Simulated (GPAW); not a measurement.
Crystal: As2Se.

```
CELL_PARAMETERS angstrom
-3.52942 3.52942 2.65357
3.52942 -3.52942 2.65357
3.52942 3.52942 -2.65357
ATOMIC_POSITIONS crystal
Se 0.25000 0.75000 0.50000
Se 0.50000 0.50000 0.00000
As 0.87500 0.12500 0.25000
As 0.87500 0.62500 0.75000
As 0.37500 0.12500 0.25000
As 0.87500 0.12500 0.75000
```

The cell comes from a database or a generator and needn't be the stable form of this composition.

| Quantity | Value |
| --- | --- |
| Program | GPAW 26.7.0 |
| Task | relaxation of cell and atoms |
| Functional | PBEsol |
| Potentials or basis | PAW data sets generated in the run's folder for this functional |
| Cutoff | 600 eV |
| Basis | pw |
| k mesh | 4 × 4 × 4 |
| Occupations | fermi-dirac, width 0.05 eV |
| Spin | no spin polarisation |

At the start: pressure -3.8 GPa; volume 22.04 Å³/atom.

Problem. Where does the relaxation end?

Solution. Over 4 steps the energy falls by 14.5 meV/atom and the volume is 20.94 Å³/atom (-5.0 %); space group I4_1/amd (No. 141, to 0.05 Å).

The path:
```tsv
step	energy change (eV)	largest force (eV/Å)	pressure (GPa)	volume (Å³)
1	0.0000	0.0000	-3.83	132.22
2	-0.0121	0.0000	-3.58	131.72
3	-0.0866	0.0000	0.25	125.24
4	-0.0869	0.0000	-0.03	125.67
```

Final structure:
```
Se As
1.0
    -3.47972    3.47972    2.59460
     3.47972   -3.47972    2.59460
     3.47972    3.47972   -2.59460
Se As
2 4
Direct
  0.25000 0.75000 0.50000
  0.50000 0.50000 0.00000
  0.87500 0.12500 0.25000
  0.87500 0.62500 0.75000
  0.37500 0.12500 0.25000
  0.87500 0.12500 0.75000
```

Caveat: the k mesh is coarse (spacing up to 0.37 Å⁻¹), so the values aren't converged; the real-space grid changes only in steps as the cell moves.

The PBEsol cell relaxation behind this (6 atoms in its input) needed 75 s of wall time on one thread of Intel Xeon Platinum 8488C (Sapphire Rapids). The host was shared, so the time is rough.
